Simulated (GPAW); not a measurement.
# ZrTiSe4 (P2/m) in GPAW: band structure with PBEsol

Aim: the band structure of ZrTiSe4 with PBEsol.

Everything below comes from runs of GPAW 26.7.0. Logs are shortened: lines on timing, memory, paths and dates and some standing lists are left out, and cuts for length are marked. The log counts tension as positive stress, the text compression.

### Step 1. Starting point

The structure is monoclinic, space group P2/m (No. 10). The conventional cell has a = 6.100 Å, b = 3.669 Å, c = 6.200 Å, α = 90.00°, β = 90.00°, γ = 90.00°. Zr (site symmetry 2/m) is surrounded by 6 Se at 2.55 to 2.61 Å. Se (site symmetry m) has 1 Zr at 2.55 Å and 2 Ti at 2.61 Å as nearest neighbours. Se (site symmetry m) is surrounded by 1 Ti at 2.55 Å and 2 Zr at 2.61 Å. Ti (site symmetry 2/m) has 6 Se at 2.55 to 2.61 Å as nearest neighbours.

### Step 2. Band structure, PBEsol

File run.py:

```python
from ase import Atoms
from ase.dft.bandgap import bandgap
from ase.io import write
from ase.units import GPa
from gpaw import GPAW, PW, setup_paths

setup_paths.insert(0, '.')

atoms = Atoms(['Zr', 'Se', 'Se', 'Se', 'Se', 'Ti'],
              cell=[[6.1, 0.0, 0.0],
                    [0.0, 3.669, 0.0],
                    [0.0, 0.0, 6.2]],
              scaled_positions=[[0.0, 0.5, 0.5],
                                [0.75, 0.5, 0.17],
                                [0.25, 0.5, 0.83],
                                [0.75, 0.0, 0.67],
                                [0.25, 0.0, 0.33],
                                [0.0, 0.0, 0.0]],
              pbc=True)

calc = GPAW(mode=PW(600),
            xc='PBEsol',
            kpts={'size': (3, 5, 3), 'gamma': True},
            occupations={'name': 'fermi-dirac', 'width': 0.05},
            nbands=43,
            convergence={'density': 1e-05, 'energy': 1e-05},
            maxiter=150,
            txt='gpaw.txt')
atoms.calc = calc
energy = atoms.get_potential_energy()
forces = atoms.get_forces()
stress = atoms.get_stress()
calc.write('gs.gpw')
write('result.traj', atoms)
print(f'Energy: {energy:.6f} eV')
print('Forces (eV/A):')
print(forces.round(4))
print('Stress (GPa):', (stress / GPa).round(3))
print('Fermi level:', round(calc.get_fermi_level(), 4), 'eV')
print(f'Gap: {bandgap(calc)[0]:.4f} eV, direct: {bandgap(calc, direct=True)[0]:.4f} eV')

path = atoms.cell.bandpath('GXSYGZURTZ,YT,UX,SR', npoints=60, eps=1e-4)
bs_calc = calc.fixed_density(kpts=path, symmetry='off', nbands=68,
                             convergence={'bands': 'CBM+6.0', 'eigenstates': 1e-6}, txt='bands.txt')
bs = bs_calc.band_structure()
bs.write('bs.json')
print(f'Gap on the path: {bandgap(bs_calc)[0]:.4f} eV')
```

Potentials or basis: PAW data sets generated in the run's folder for this functional, pw.

Launch:

```
gpaw-setup -f PBEsol Se Ti Zr
OMP_NUM_THREADS=1 python run.py
```

gpaw.txt:

```text
__  _  _
 | _ |_)|_||  |
 |__||  | ||/\| - 26.7.0

Input parameters:
  mode=PW(ecut=600.0),
  convergence={'density': 1e-05, 'energy': 1e-05},
  kpts=MonkhorstPack(size=(3, 5, 3), gamma=True),
  maxiter=150,
  nbands=43,
  occupations=Occupations(name='fermi-dirac', width=0.05),
  xc=XC(name='PBEsol')

Diagonalizing LCAO Hamiltonian
Converting LCAO to pw mode
   .--------------.
  /|              |
 * |  Se          |
 | |              |
 | |              |
 |Zr        Se    |
 | |              |
 | | Se           |
 | .---------Se---.
 |/              /
 Ti-------------*

Atoms  # Å, Bohr magnetons
|   | symbol |        x |        y |        z |    initial magnetic moments |
|---|--------|----------|----------|----------|-----------------------------|
| 0 |     Zr | 0.000000 | 1.834500 | 3.100000 | ( 0.0000,  0.0000,  0.0000) |
| 1 |     Se | 4.575000 | 1.834500 | 1.054000 | ( 0.0000,  0.0000,  0.0000) |
| 2 |     Se | 1.525000 | 1.834500 | 5.146000 | ( 0.0000,  0.0000,  0.0000) |
| 3 |     Se | 4.575000 | 0.000000 | 4.154000 | ( 0.0000,  0.0000,  0.0000) |
| 4 |     Se | 1.525000 | 0.000000 | 2.046000 | ( 0.0000,  0.0000,  0.0000) |
| 5 |     Ti | 0.000000 | 0.000000 | 0.000000 | ( 0.0000,  0.0000,  0.0000) |

Unit cell  # Å
| periodic |        x |        y |        z |  lengths |    angles |
|----------|----------|----------|----------|----------|-----------|
|      yes | 6.100000 | 0.000000 | 0.000000 | 6.100000 | 90.000000 |
|      yes | 0.000000 | 3.669000 | 0.000000 | 3.669000 | 90.000000 |
|      yes | 0.000000 | 0.000000 | 6.200000 | 6.200000 | 90.000000 |

Number of symmetries: 4
Symmetry operations  # r_c * U_cc + t_c -> r_c
|   | kind |            matrix            |
|---|------|------------------------------|
| 0 |  E   |  1, 0, 0,  0, 1, 0,  0, 0, 1 |
| 1 |  σ   |  1, 0, 0,  0,-1, 0,  0, 0, 1 |
| 2 |  C2  | -1, 0, 0,  0, 1, 0,  0, 0,-1 |
| 3 |  i   | -1, 0, 0,  0,-1, 0,  0, 0,-1 |

BZ-sampling:
  Number of BZ points: 45
  Number of IBZ points: 15

  Monkhorst-Pack size: [3, 5, 3]
  Monkhorst-Pack shift: [0, 0, 0]

K-points  # in reciprocal-cell coordinates
|     |                                coordinates |     weight |
|-----|--------------------------------------------|------------|
|   0 | (  0.00000000,   0.00000000,   0.00000000) | 0.02222222 |
|   1 | (  0.00000000,   0.00000000,   0.33333333) | 0.04444444 |
|   2 | (  0.00000000,   0.20000000,   0.00000000) | 0.04444444 |
|   3 | (  0.00000000,   0.20000000,   0.33333333) | 0.08888889 |
|   4 | (  0.00000000,   0.40000000,   0.00000000) | 0.04444444 |
|   5 | (  0.00000000,   0.40000000,   0.33333333) | 0.08888889 |
|   6 | (  0.33333333,   0.00000000,  -0.33333333) | 0.04444444 |
|   7 | (  0.33333333,   0.00000000,   0.00000000) | 0.04444444 |
|   8 | (  0.33333333,   0.00000000,   0.33333333) | 0.04444444 |
|   9 | (  0.33333333,   0.20000000,  -0.33333333) | 0.08888889 |
| ... |                                            |            |
|  14 | (  0.33333333,   0.40000000,   0.33333333) | 0.08888889 |

Plane wave coefficients: 4670
Cutoff: 600.0 eV

Spin-components: 1 (collinear spins)
Bands:           43
Projectors:      32
Spin-degeneracy: 2
Datatype:        complex128

Parallelization:
  kpt:    1
  domain: 1
  band:   1

Density:
  Valence electrons: 48.0
  Components: 1
  Grid points: [35 21 36]
  Charge: 0.0  # |e|

Potential:
  Grid points: [35 21 36]

species:
  Zr:
    name:    Zirconium
    Z:       40.0
    valence: 12
    core:    28
    charge:  0.0  # [|e|]
    compensation charges:
      type: gauss
      rc: 0.40  # [Å]
      lmax: 2
    cutoffs:
      filter: 2.39  # [Å]
      core: 1.59  # [Å]
    projectors
    | kind |    occ | energy [eV] | rcut [Å] |
    |------|--------|-------------|----------|
    |   4s |  2.000 |     -54.429 |    1.323 |
    |   5s |  2.000 |      -4.463 |    1.323 |
    |   4p |  6.000 |     -32.434 |    1.334 |
    |   5p |  0.000 |      -1.454 |    1.334 |
    |   4d |  2.000 |      -3.613 |    1.244 |
    |    d |        |      23.598 |    1.244 |

    Using partial waves for Zr as LCAO basis

  Se:
    name:    Selenium
    Z:       34.0
    valence: 6
    core:    28
    charge:  0.0  # [|e|]
    compensation charges:
      type: gauss
      rc: 0.27  # [Å]
      lmax: 2
    cutoffs:
      filter: 1.77  # [Å]
      core: 2.67  # [Å]
    projectors
    | kind |    occ | energy [eV] | rcut [Å] |
    |------|--------|-------------|----------|
    |   4s |  2.000 |     -17.281 |    0.847 |
    |   4p |  4.000 |      -6.511 |    1.005 |
    |    s |        |       9.930 |    0.847 |
    |    p |        |      20.700 |    1.005 |
    |    d |        |       0.000 |    0.847 |

    Using partial waves for Se as LCAO basis

  Ti:
    name:    Titanium
    Z:       22.0
    valence: 12
    core:    10
    charge:  0.0  # [|e|]
    compensation charges:
      type: gauss
      rc: 0.38  # [Å]
      lmax: 2
    cutoffs:
      filter: 2.23  # [Å]
      core: 1.02  # [Å]
    projectors
    | kind |    occ | energy [eV] | rcut [Å] |
    |------|--------|-------------|----------|
    |   3s |  2.000 |     -62.441 |    1.270 |
    |   4s |  2.000 |      -4.477 |    1.270 |
    |   3p |  6.000 |     -38.776 |    1.058 |
    |   4p |  0.000 |      -1.449 |    1.058 |
    |   3d |  2.000 |      -4.275 |    1.058 |
    |    d |        |      22.937 |    1.058 |

    Using partial waves for Ti as LCAO basis

Reference energy: -385268.924949  # eV

eigensolver:
  PPCG
  Converge bands: occupied
  niter=2

density mixing:
  MSR1-Mixer
  Pratt-step length: 0.05
  Maximum mixing coefficient: 0.75
  Old densities: 10
  SVD Regularization: 0.005
  Good broyden scale: 1.0
  Trust region scale: 1.0
  Backstep threshold: 4.0
  History deletion threshold: 6.0
  Fourier metric: weight=20.0, sigma=0.015

occupation numbers:
  Fermi-Dirac:
    width: 0.0500  # eV

poisson solver:
  ecut: 4800.0  # eV

xc functional:
  name: PBEsol with 2 nearest neighbor stencil

convergence criteria:
- Maximum integral of absolute [dens]ity change: 1e-05 electrons / valence electron
- Maximum [total energy] change in last 3 cyles: 1e-05 eV / valence electron
- Maximum integral of absolute [eigenst]ate change: 4e-08 eV^2 / valence electron
maximum number of iterations: 150

SCF iterations
|iter     | |      energy | eigst |  dens |
|---------|-|-------------|-------|-------|
|iter:   1| |  -38.369289 | +0.19 |       |
|iter:   2| |  -38.200862 | -1.65 | -1.12 |
|iter:   3| |  -37.690693 | -1.74 | -1.19 |
|iter:   4| |  -37.611172 | -2.19 | -1.45 |
|iter:   5| |  -37.605558 | -2.83 | -1.70 |
|iter:   6| |  -37.624199 | -2.69 | -1.92 |
|iter:   7| |  -37.597381 | -3.08 | -2.07 |
|iter:   8| |  -37.597182 | -4.64 | -2.92 |
|iter:   9| |  -37.597169c| -5.89 | -3.56 |
|iter:  10| |  -37.597180c| -6.70 | -3.91 |
|iter:  11| |  -37.597180c| -7.85c| -4.54 |
|iter:  12| |  -37.597181c| -7.94c| -4.94 |
|iter:  13| |  -37.597181c| -8.47c| -5.69c|

Converged in 13 steps
Energy contributions relative to reference atoms: (reference = -385268.924949)

Energy contributions:
  Kinetic:          53.896870
  Coulomb:         -55.784767
  Zero:              0.329113
  External:          0.000000
  Xc:              -36.027098
  Entropy:          -0.022598
  Spinorbit:         0.000000
  ----------------------------
  Free energy:     -37.608480
  Extrapolated:    -37.597181

dipole moment: (-41.789986, -38.771257, -19.840417)  # |e|*Ang

Fermi level: 6.197
Eigenvalues  # (at kpt = [0.000, 0.000, 0.000])
| band index |      eig [eV] | occ [0-2] |
|------------|---------------|-----------|
|          0 |       -51.388 |     2.000 |
|        ... |               |           |
|         14 |         2.698 |     2.000 |
|         15 |         3.211 |     2.000 |
|         16 |         3.319 |     2.000 |
|         17 |         3.649 |     2.000 |
|         18 |         3.667 |     2.000 |
|         19 |         3.678 |     2.000 |
[... 8 lines left out ...]
|         28 |         8.023 |     0.000 |
|         29 |         8.653 |     0.000 |
|        ... |               |           |
|         42 |        16.266 |     0.000 |

No gap
No difference between direct/indirect transitions

Forces  # eV/Ang
|        x |       y |        z |
|----------|---------|----------|
|  0.00000 | 0.00000 |  0.00000 |  # Zr   0
| -0.39133 | 0.00000 | -1.09560 |  # Se   1
|  0.39133 | 0.00000 |  1.09560 |  # Se   2
| -0.78286 | 0.00000 |  0.62909 |  # Se   3
|  0.78286 | 0.00000 | -0.62909 |  # Se   4
|  0.00000 | 0.00000 |  0.00000 |  # Ti   5

Stress tensor  # eV/Ang^3
|         x |         y |         z |
|-----------|-----------|-----------|
| -0.021493 |  0.000000 | -0.010297 |
|  0.000000 | -0.000368 |  0.000000 |
| -0.010297 |  0.000000 | -0.013321 |

# Writing to gs.gpw (mode='')
```

Wall time 4.7 min (1 thread of Arm Neoverse V1, shared host); peak memory 0.69 GiB.

What came out:

```yaml
Free_energy: -37.6085 eV
Pressure: 1.9 GPa
Largest_force: 1.163 eV/Å
Band_gap_along_the_path: none (metal or under the smearing width)
```

Forces in eV/Å, atoms in the order of the input:
```
Zr   0.000  0.000  0.000
Se  -0.391  0.000 -1.096
Se   0.391  0.000  1.096
Se  -0.783  0.000  0.629
Se   0.783  0.000 -0.629
Ti   0.000  0.000  0.000
```

Stress tensor (GPa, compression positive):
```
3.44 0.00 1.65
0.00 0.06 0.00
1.65 0.00 2.13
```

Levels at the corners of the path, in eV from the Fermi level:
| point | band 20 | band 21 | band 22 | band 23 | band 24 | band 25 | band 26 | band 27 | band 28 | band 29 |
| --- | --- | --- | --- | --- | --- | --- | --- | --- | --- | --- |
| Γ | -2.52 | -1.62 | -0.07 | 0.07 | 0.07 | 0.17 | 0.45 | 0.57 | 0.98 | 1.83 |
| X | -2.87 | -2.72 | -2.41 | -1.88 | -1.53 | 0.77 | 1.16 | 1.43 | 1.76 | 2.16 |
| S | -2.54 | -2.43 | -2.19 | -1.88 | -1.65 | 0.75 | 0.92 | 1.17 | 1.74 | 1.91 |
| Y | -2.48 | -1.28 | -1.25 | -0.13 | -0.12 | 0.01 | 0.43 | 0.61 | 1.37 | 1.83 |
| Γ | -2.52 | -1.62 | -0.07 | 0.07 | 0.07 | 0.17 | 0.45 | 0.57 | 0.98 | 1.83 |
| Z | -2.35 | -1.39 | -1.26 | -0.79 | -0.72 | 0.19 | 0.74 | 1.10 | 1.13 | 2.37 |
| U | -2.55 | -2.54 | -2.44 | -1.48 | -1.26 | 0.13 | 0.19 | 1.13 | 1.88 | 2.18 |
| R | -2.56 | -1.40 | -1.20 | -1.05 | -0.88 | -0.13 | -0.11 | 1.13 | 1.89 | 2.18 |
| T | -2.37 | -1.37 | -1.37 | -1.23 | -1.20 | 0.19 | 0.73 | 1.19 | 1.52 | 2.29 |
| Z | -2.35 | -1.39 | -1.26 | -0.79 | -0.72 | 0.19 | 0.74 | 1.10 | 1.13 | 2.37 |
| Y | -2.48 | -1.28 | -1.25 | -0.13 | -0.12 | 0.01 | 0.43 | 0.61 | 1.37 | 1.83 |
| T | -2.37 | -1.37 | -1.37 | -1.23 | -1.20 | 0.19 | 0.73 | 1.19 | 1.52 | 2.29 |
| U | -2.55 | -2.54 | -2.44 | -1.48 | -1.26 | 0.13 | 0.19 | 1.13 | 1.88 | 2.18 |
| X | -2.87 | -2.72 | -2.41 | -1.88 | -1.53 | 0.77 | 1.16 | 1.43 | 1.76 | 2.16 |
| S | -2.54 | -2.43 | -2.19 | -1.88 | -1.65 | 0.75 | 0.92 | 1.17 | 1.74 | 1.91 |
| R | -2.56 | -1.40 | -1.20 | -1.05 | -0.88 | -0.13 | -0.11 | 1.13 | 1.89 | 2.18 |

Caveat: this functional lacks dispersion, which binds the layers, so the pressure and a relaxed spacing across them are unreliable; forces of over 1 eV/Å show positions far from the minimum, so gaps and moduli don't describe the material at rest.
